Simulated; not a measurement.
# Al2Zn: single points about a listed cell

How do energy, forces, pressure and gap of Al2Zn change under further strains and shifts, swapped elements? Each case is one self-consistent run.

Computed with an electronic-structure code (DFT PBEsol, scalar-relativistic, plane waves, PAW, unless a step's input says otherwise).

1 further run of the same task is left out (it didn't finish).

**1. Starting point**

The structure is trigonal, space group P-3m1 (No. 164). The conventional cell has a = 2.801 Å, b = 2.801 Å, c = 6.822 Å, α = 90.00°, β = 90.00°, γ = 120.00°. Al (site symmetry 3m) is surrounded by 3 Zn at 2.78 Å and 9 Al at 2.80 to 2.81 Å. Zn (site symmetry -3m) has 6 Al at 2.78 Å and 6 Zn at 2.80 Å as nearest neighbours.

Coordinates:

```cif
data_structure
_symmetry_space_group_name_H-M 'P-3m1'
_symmetry_Int_Tables_number 164
_cell_length_a 2.8013
_cell_length_b 2.8013
_cell_length_c 6.8219
_cell_angle_alpha 90.000
_cell_angle_beta 90.000
_cell_angle_gamma 120.000
_cell_volume 46.36
loop_
_atom_site_label
_atom_site_type_symbol
_atom_site_symmetry_multiplicity
_atom_site_Wyckoff_symbol
_atom_site_fract_x
_atom_site_fract_y
_atom_site_fract_z
_atom_site_occupancy
Al1 Al 2 d 0.33333 0.66667 0.33151 1
Zn1 Zn 1 a 0.00000 0.00000 0.00000 1
```

The structure comes from the Materials Project (structure only).

**2. One element swapped, cell strained: Zn → Mn, first probe**

Against the listed cell: Mn takes all sites of Zn, and lengths are scaled by 1.028 as a first guess of the size; strain xx, yy, zz, yz, xz, xy = -2.5, -2.5, -2.5, +0.0, +0.0, +0.0 %.

Contents of input.yaml:

```yaml
crystal:
  lattice:
    - [2.8084784666, 0.0, 0.0]
    - [-1.4042392333, 2.4322136981, 0.0]
    - [0.0, 0.0, 6.839385961]
  atoms:
    - { symbol: Al, position: [0.33333333, 0.66666667, 0.33151225] }
    - { symbol: Al, position: [0.66666667, 0.33333333, 0.66848775] }
    - { symbol: Mn, position: [0.0, 0.0, 0.0], spin: 4.0 }
basis:
  ecutwfc: 420
kpoints:
  mp_grid: { grid: [9, 9, 4] }
hamiltonian:
  xc: pbesol
scf:
  occupations: { method: gaussian, width: 0.1 }
  lower_state_search: "off"
output:
  forces: true
  stress: true
  eigenvalues: true
  populations: true
magnetization:
  spin_polarized: true
```

Run with:

```
dft run input.yaml --threads 1 --pin off --max-ram 1331MiB --backend cpu --events-out ev --progress --plain --runs-dir out
```

The program printed, shortened:

```text
Warning: RAYON_NUM_THREADS=1 ignored (pool sized by the plan → 1); use --threads N
[...]
Pseudopotentials: kind: paw
Pseudopotential: Al, paw, valence charge 3, recommended cutoff 420 eV (normal), Al.paw
Pseudopotential: Mn, paw, valence charge 15, recommended cutoff 420 eV (normal), Mn.paw
Functional definition: PBEsol
[...]
Crystal: 3 atoms, lattice volume = 46.719 Å³
Basis set: ecut = 420 eV, 923 PW (Γ), exchange–correlation on 40×40×96 points (8 copies of the dense FFT grid, shifted against one another)
Bands: 17, of which v1, the nominal top of the filled ones, is band 11 counted from 1 (10 counted from 0)
Symmetry: 12 space group operations
Space group: P-3m1 (ITA 164), of the structure as read, at distance tolerance 3.6e-5 Å
Magnetic group: BNS 164.85 (UNI 1315), of the structure as read, at distance tolerance 3.6e-5 Å
k-points: 43 of 324
[...]
Starting moments: Σ|m| = 4 μB on 1 of 3 sites
[...]
SCF iter   1: F=—  HF=-4917.828387 eV  |F-HF|=—  |Δ(HF+E_count)|=         —  Δρ=4.65e-2 (↑1.95e-2 ↓4.65e-2)  dr2=2.61e0  dr2_m=3.80e-1  M=3.051 μB ∫|m|=3.310 μB  β_m=0.30  ethr=3.10e-3  ⟨swp⟩=5.2  Hψ=7106  notcnv=0
[...]
spin-set hold released at iteration 2 (the charge has settled, or the pull on large starting moments outlasts its swing): the magnetisation degrees of freedom join the quasi-Newton model from the next iteration; the mixer history was flushed
[...]
SCF converged after 18 iterations
an eigenvalue changed by more than its tolerance at an iteration that met the thresholds in force, so the SCF went on 1 time: the last check found none over its tolerance
Magnetization: 2.5474 μB (11.7737 up, 9.2263 down)
Absolute magnetization: 2.9756 μB (∫|ρ↑−ρ↓|, with the PAW one-centre terms)
Spin contamination: 0.1802 ħ² per cell (⟨S²⟩ above its minimum at these occupations)
Per-site moments (μB) at R_I (Å): [(-0.06318568620835056, 1.1498333340748184), (-0.0631856862083503, 1.149833334074818), (2.713657739812775, 1.149833334074818)]
Free energy (F): -4917.646750 eV
[...]
E sigma→0 (E₀):  -4917.641946 eV
Entropy (-TS):   -0.009609 eV (-3.203 meV/atom)
Fermi energy:    9.863837 eV
[...]
--- Forces (eV/Å), atoms counted from 1 ---
  atom   1  Al     0.00000000    -0.00000000    -1.12501712
  atom   2  Al    -0.00000000     0.00000000     1.12501712
  atom   3  Mn    -0.00000000     0.00000000     0.00000000
[...]
--- Stress (GPa, compression-positive) ---
       -6.266990       0.000000       0.000000
       -0.000000      -6.266990      -0.000000
        0.000000      -0.000000     -15.508941
  P = ⅓ Tr σ = -9.3476 GPa (-93.476 kbar)
--- Band table (eV; the first three rows and the last of 86) ---
  k-point 0 ↑: bands = ["-70.0574", "-38.9454", "-38.8177", "-38.8177", "-0.6651", "2.5529", "3.8573", "7.3532", "8.3387", "8.3387", "8.9611", "8.9611", "12.2730", "14.3727", "21.9497", "21.9497", "21.9558"]
[...]
--- Löwdin populations: 3 sites ---
  site symbol       q [e]    m [muB]
     0     Al      3.1543    -0.1367
     1     Al      3.1543    -0.1367
     2     Mn     14.4665     2.8475
  spilling = 0.010714 (of n_electrons = 21.000000)
```

It took 21 s on 1 thread of an x86-64 CPU, shared host; peak memory 0.36 GiB.

By site:

```
atom  moment in the atom's sphere (μB)  Löwdin electrons
 Al1                             -0.06              3.15
 Al2                             -0.06              3.15
 Mn3                              2.71             14.47
```

The Löwdin counts miss 0.22 of the 21 electrons, which the atomic orbitals do not span, so they are no charges.

**3. One element swapped, cell strained: Zn → Mn**

input.yaml: that of step 2 with these lines changed.

```diff
@@ -8,3 +8,3 @@
     - { symbol: Al, position: [0.66666667, 0.33333333, 0.66848775] }
-    - { symbol: Mn, position: [0.0, 0.0, 0.0], spin: 4.0 }
+    - { symbol: Mn, position: [0.0, 0.0, 0.0], spin: 2.99 }
 basis:
@@ -12,3 +12,3 @@
 kpoints:
-  mp_grid: { grid: [9, 9, 4] }
+  mp_grid: { grid: [18, 18, 6] }
 hamiltonian:
@@ -17,3 +17,2 @@
   occupations: { method: gaussian, width: 0.1 }
-  lower_state_search: "off"
 output:
```

Run with:

```
dft run input.yaml --threads 1 --pin off --max-ram 1331MiB --backend cpu --events-out ev --progress --plain --runs-dir out
```

The program printed:

```text
Warning: RAYON_NUM_THREADS=1 ignored (pool sized by the plan → 1); use --threads N
Engine: dft, x86_64-unknown-linux-gnu
[... 4 set-up lines as earlier in the session ...]
  exchange = pbesol_x
  correlation = pbesol_c
Crystal: 3 atoms, lattice volume = 46.719 Å³
Basis set: ecut = 420 eV, 923 PW (Γ), exchange–correlation on 40×40×96 points (8 copies of the dense FFT grid, shifted against one another)
Bands: 16, of which v1, the nominal top of the filled ones, is band 11 counted from 1 (10 counted from 0)
[... 2 set-up lines as earlier in the session ...]
Magnetic group: BNS 164.85 (UNI 1315), of the structure as read, at distance tolerance 3.6e-5 Å
k-points: 202 of 1944
Non-local potential: Al, projectors of the file, l = 0: 2, l = 1: 2, l = 2: 1
Non-local potential: Mn, projectors of the file, l = 0: 3, l = 1: 2, l = 2: 3, l = 3: 1
PAW form: soft (Blöchl's): semilocal exchange-correlation on the pseudo side does not see the compensation charge
PAW frozen core: Al, regenerated for the run's functional, and the local potential with it (the file was generated under x = pbe(κ = 0.804, μ = 0.2195149727645171), c = pbe(β = 0.06672455060314922))
PAW frozen core: Mn, regenerated for the run's functional, and the local potential with it (the file was generated under x = pbe(κ = 0.804, μ = 0.2195149727645171), c = pbe(β = 0.06672455060314922))
PAW one-centre angular grid: Al, 110 points (default); XC on 64 Gauss nodes
PAW one-centre angular grid: Mn, 590 points (default); XC on 64 Gauss nodes
Initial density: superposition of atomic densities (chi_scale 0.1, normalization cell)
Starting moments: Σ|m| = 2.99 μB on 1 of 3 sites
Initial wavefunctions: pseudopotential atomic-orbital guess
Functional: x = pbesol(κ = 0.804, μ = 0.12345679012345678), c = pbesol(β = 0.046)
SCF iter   1: F=—  HF=-4917.777964 eV  |F-HF|=—  |Δ(HF+E_count)|=         —  Δρ=5.13e-2 (↑5.13e-2 ↓2.13e-2)  dr2=9.76e-1  dr2_m=4.13e-1  M=2.157 μB ∫|m|=2.413 μB  β_m=0.30  ethr=3.10e-3  ⟨swp⟩=4.8  Hψ=31360  notcnv=0
Mixer restart at iter 1: flushing history
preconditioner: auto → none  [metal: Δε(μ)=0.014 eV  Ē_g=6.310 eV  σ=0.100 eV  W_gap=0.08  n_scr=4 (ndim 8)  ℏωp=19.6 eV  f_vac=0.000  D(μ)=1.66/eV (n_scr^D=4)  sad-step TF]
SCF iter   2: F=—  HF=-4917.274106 eV  |F-HF|=—  |Δ(HF+E_count)|=   5.04e-1  Δρ=1.34e-2 (↑1.28e-2 ↓1.34e-2)  dr2=5.98e-1  dr2_m=2.58e-2  M=2.490 μB ∫|m|=2.793 μB  β_m=0.31  ethr=3.10e-3  ⟨swp⟩=2.5  Hψ=12891  notcnv=0  defer=346
SCF iter   3: F=—  HF=-4917.540239 eV  |F-HF|=—  |Δ(HF+E_count)|=   2.66e-1  Δρ=1.38e-2 (↑7.81e-3 ↓1.38e-2)  dr2=3.42e-1  dr2_m=2.17e-2  M=2.586 μB ∫|m|=2.897 μB  β_m=0.28  ethr=2.85e-3  ⟨swp⟩=2.3  Hψ=9752  notcnv=0  defer=356
SCF iter   4: F=—  HF=-4917.443446 eV  |F-HF|=—  |Δ(HF+E_count)|=   9.68e-2  Δρ=1.86e-2 (↑1.86e-2 ↓8.35e-3)  dr2=1.61e-1  dr2_m=6.23e-2  M=2.669 μB ∫|m|=3.005 μB  β_m=0.45  ethr=1.63e-3  ⟨swp⟩=2.0  Hψ=11291  notcnv=0  defer=355
SCF iter   5: F=—  HF=-4917.577217 eV  |F-HF|=—  |Δ(HF+E_count)|=   1.34e-1  Δρ=1.54e-2 (↑1.54e-2 ↓4.12e-3)  dr2=9.96e-2  dr2_m=3.49e-2  M=2.726 μB ∫|m|=3.084 μB  β_m=0.49  ethr=7.66e-4  ⟨swp⟩=2.1  Hψ=8561  notcnv=0  defer=356
SCF iter   6: F=—  HF=-4917.631582 eV  |F-HF|=—  |Δ(HF+E_count)|=   5.44e-2  Δρ=2.77e-3 (↑2.77e-3 ↓1.35e-3)  dr2=1.08e-2  dr2_m=9.54e-4  M=2.691 μB ∫|m|=3.063 μB  β_m=0.66  ethr=4.74e-4  ⟨swp⟩=2.5  Hψ=12106  notcnv=0  defer=349
SCF iter   7: F=—  HF=-4917.639824 eV  |F-HF|=—  |Δ(HF+E_count)|=   8.24e-3  Δρ=9.03e-4 (↑9.03e-4 ↓2.93e-4)  dr2=5.01e-4  dr2_m=1.19e-4  M=2.696 μB ∫|m|=3.073 μB  β_m=0.71  ethr=5.17e-5  ⟨swp⟩=2.0  Hψ=9720  notcnv=0  defer=350
SCF iter   8: F=—  HF=-4917.640130 eV  |F-HF|=—  |Δ(HF+E_count)|=   3.05e-4  Δρ=2.01e-4 (↑2.01e-4 ↓1.35e-4)  dr2=3.52e-6  dr2_m=1.17e-5  M=2.696 μB ∫|m|=3.073 μB  β_m=0.86  ethr=2.38e-6  ⟨swp⟩=2.1  Hψ=8346  notcnv=0  defer=350
SCF iter   9: F=—  HF=-4917.640131 eV  |F-HF|=—  |Δ(HF+E_count)|=   8.20e-7  Δρ=5.59e-5 (↑5.59e-5 ↓4.71e-5)  dr2=1.59e-6  dr2_m=1.05e-6  M=2.697 μB ∫|m|=3.075 μB  β_m=0.89  ethr=1.68e-8  ⟨swp⟩=2.0  Hψ=9598  notcnv=0  defer=350
SCF iter  10: F=—  HF=-4917.640130 eV  |F-HF|=—  |Δ(HF+E_count)|=   2.74e-7  Δρ=3.44e-5 (↑3.44e-5 ↓7.27e-6)  dr2=7.01e-7  dr2_m=9.31e-8  M=2.697 μB ∫|m|=3.074 μB  β_m=0.83  ethr=7.56e-9  ⟨swp⟩=2.5  Hψ=9653  notcnv=0  defer=350
SCF iter  11: F=—  HF=-4917.640130 eV  |F-HF|=—  |Δ(HF+E_count)|=   6.51e-8  Δρ=1.18e-5 (↑1.18e-5 ↓1.38e-6)  dr2=8.16e-8  dr2_m=1.59e-8  M=2.697 μB ∫|m|=3.074 μB  β_m=0.87  ethr=3.34e-9  ⟨swp⟩=1.7  Hψ=7772  notcnv=0  defer=350
SCF iter  12: F=-4917.640130 eV  HF=-4917.640130 eV  |F-HF|=1.19e-8  |Δ(HF+E_count)|=   1.22e-9  Δρ=1.94e-6 (↑1.94e-6 ↓1.70e-6)  dr2=1.26e-8  dr2_m=5.65e-11  M=2.697 μB ∫|m|=3.074 μB  ethr=3.88e-10  ⟨swp⟩=4.5  Hψ=25288  notcnv=0
SCF 1 converged in 12 iterations: F = -4917.640130 eV  dr2 = 1.26e-8
the search or the solves at the SCF's close seem to have found levels that the self-consistency loop had missed (the run counts 2). By its estimate they hold under 1e-12 electrons; where the run keeps them, the occupations were computed again with them
SCF converged after 12 iterations
Magnetization: 2.6968 μB (11.8484 up, 9.1516 down)
Absolute magnetization: 3.0744 μB (∫|ρ↑−ρ↓|, with the PAW one-centre terms)
Spin contamination: 0.1809 ħ² per cell (⟨S²⟩ above its minimum at these occupations)
Per-site moments (μB) at R_I (Å): [(-0.05733952107612047, 1.1498333340748184), (-0.057339521076120434, 1.149833334074818), (2.827843706362841, 1.149833334074818)]
Free energy (F): -4917.640130 eV
Harris-Foulkes:  -4917.640130 eV  (|F-HF|=1.19e-8)
Internal energy: -4917.628127 eV  (E = F + TS)
E sigma→0 (E₀):  -4917.634128 eV
Entropy (-TS):   -0.012003 eV (-4.001 meV/atom)
Fermi energy:    9.831214 eV
--- Per-component energies (eV) ---
  E_band       = -273.350841
  E_kinetic    = 348.469702
  E_local      = -3364.785157  (includes V_loc(G=0)·N_el)
  E_nonlocal   = 266.350392
  E_hartree    = 1493.132885
  E_xc         = -190.495224
  E_vxc        = -201.820316  (∫ρ·V_xc dr)
  E_paw        = -2181.653729  (= ΣΔE_a)
  E_vpaw       = -307.822758  (= ΣTr[D̂ρ^β])
  E_aug_tail   = -0.000015  (compensation charges beyond the density's cutoff)
  E_ewald      = -1288.854909
  E_core_change = 0.207928  (= ΣΔE_core)
  E_smearing   = -0.012003  (= −TS)
  E_closure    = -0.000000  (closes the sum)
  Σ components = -4917.640130   (vs F -4917.640130, Δ=0.00e0)
--- Forces (eV/Å), atoms counted from 1 ---
  atom   1  Al     0.00000000    -0.00000000    -1.04479385
  atom   2  Al     0.00000000     0.00000000     1.04479385
  atom   3  Mn     0.00000000     0.00000000     0.00000000
  max |Σ_I F_I| component: 1.16e-18 eV/Å
--- Stress (GPa, compression-positive) ---
       -5.478242       0.000000       0.000000
        0.000000      -5.478242      -0.000000
       -0.000000      -0.000000     -14.928579
  P = ⅓ Tr σ = -8.6284 GPa (-86.284 kbar)
--- Band table (eV; the first three rows and the last of 404) ---
  k-point 0 ↑: bands = ["-70.1170", "-38.9906", "-38.8861", "-38.8861", "-0.6524", "2.5522", "3.8233", "7.3006", "8.2613", "8.2613", "8.9105", "8.9105", "12.2656", "14.3536", "21.9653", "21.9653"]
  k-point 1 ↑: bands = ["-70.1170", "-38.9906", "-38.8861", "-38.8861", "-0.5979", "2.1183", "4.4114", "7.2534", "8.2613", "8.2613", "8.9104", "8.9104", "11.3301", "15.4802", "21.9623", "21.9623"]
  k-point 2 ↑: bands = ["-70.1170", "-38.9906", "-38.8861", "-38.8861", "-0.4690", "1.5631", "5.4176", "7.0497", "8.2613", "8.2613", "8.9103", "8.9103", "10.1341", "17.3059", "21.9470", "21.9470"]
  k-point 201 ↓: bands = ["-67.0527", "-36.0338", "-35.9943", "-35.9943", "7.2555", "7.2555", "7.5214", "8.5199", "8.5199", "8.5661", "10.2686", "10.2686", "12.3171", "12.3171", "12.6993", "15.2206"]
--- Löwdin populations: 3 sites ---
  site symbol       q [e]    m [muB]
     0     Al      3.1600    -0.1240
     1     Al      3.1600    -0.1240
     2     Mn     14.4550     2.9669
  spilling = 0.010713 (of n_electrons = 21.000000)
```

It took 66 s on 1 thread of an x86-64 CPU, shared host; peak memory 0.53 GiB.

Per atom:

```
atom  moment in the atom's sphere (μB)  Löwdin electrons
 Al1                             -0.06              3.16
 Al2                             -0.06              3.16
 Mn3                              2.83             14.46
```

The Löwdin counts miss 0.23 of the 21 electrons, which the atomic orbitals do not span, so they are no charges.

(Continued in part 2 of 2.)
